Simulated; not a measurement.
Program: an electronic-structure code.

The input (input.yaml):

```yaml
accuracy: low
crystal:
  lattice:
    - [12.354091, 6.177046, 6.177046]
    - [6.177046, 12.354091, 6.177046]
    - [6.177046, 6.177046, 12.354091]
  atoms:
    - { symbol: Cs, position: [0.30370804, 0.40286412, 0.43876332] }
    - { symbol: Cs, position: [0.1118322, 0.09741274, 0.12499228] }
    - { symbol: Rb, position: [0.26685182, 0.17122307, 0.26756339] }
    - { symbol: Ce, position: [-0.05311411, -0.01091558, 0.00277726] }
    - { symbol: Cl, position: [0.84967221, 0.37302602, 0.33829881] }
    - { symbol: Cl, position: [0.30657383, 0.41853997, 0.8233069] }
    - { symbol: Cl, position: [0.55855851, 0.2024436, 0.11600313] }
    - { symbol: Cl, position: [0.40249596, 0.72560945, 0.47065752] }
    - { symbol: Cl, position: [0.10778204, 0.66949879, 0.05846117] }
    - { symbol: Cl, position: [0.17579226, 0.09584471, 0.64452356] }
    - { symbol: Cs, position: [0.97088776, 0.82784777, 0.83258845] }
    - { symbol: Cs, position: [0.73991376, 0.44161323, 0.70046504] }
    - { symbol: Rb, position: [0.79490118, 0.70455943, 0.78260709] }
    - { symbol: Ce, position: [0.48591673, 0.39838666, 0.5769601] }
    - { symbol: Cl, position: [0.35326646, 0.74349828, 0.98592734] }
    - { symbol: Cl, position: [0.82562489, 0.78752696, 0.46886761] }
    - { symbol: Cl, position: [0.0243372, 0.79649751, 0.60699328] }
    - { symbol: Cl, position: [0.89001219, 0.27550713, 0.90116388] }
    - { symbol: Cl, position: [0.69417933, 0.14822018, 0.53985955] }
    - { symbol: Cl, position: [0.50060007, 0.66472515, 0.22187213] }
basis:
  ecutwfc: 420.0
kpoints:
  mp_grid: { grid: [2, 2, 2] }
hamiltonian:
  xc: pbe
  dispersion: d3bj
scf:
  occupations: { method: fermi_dirac, width: 0.36 }
  lower_state_search: "off"
  max_iter: 63
md:
  timestep: 1.5
  n_steps: 25
  ensemble: berendsen
  temperature: 2520.0
  initial_velocities: maxwell_boltzmann
  seed: 992961
  friction: 0.01
```

Launched with:

```bash
$ dft run input.yaml --threads 4 --pin off --max-ram 10240MiB --backend cpu --events-out ev --progress --plain --runs-dir out
```

Problem. What does the program answer?

Solution. The program refused the input.

```
Error: YAML parse error: error: line 42 column 13: unknown variant `berendsen`, expected one of nve, nve_milne, nvt_langevin, nvt_nose_hoover, npt_langevin
  --> <input>:42:13
   |
40 |   timestep: 1.5
41 |   n_steps: 25
42 |   ensemble: berendsen
   |             ^ unknown variant `berendsen`, expected one of nve, nve_milne, nvt_langevin, nvt_nose_hoover, npt_langevin
43 |   temperature: 2520.0
44 |   initial_velocities: maxwell_boltzmann
```

Run time: the PBE-D3(BJ) dynamics run behind this (20 atoms in its input) lasted 0.02 s of wall time on 4 threads of Arm Neoverse V1. The host was shared with other jobs. The program was a development build.
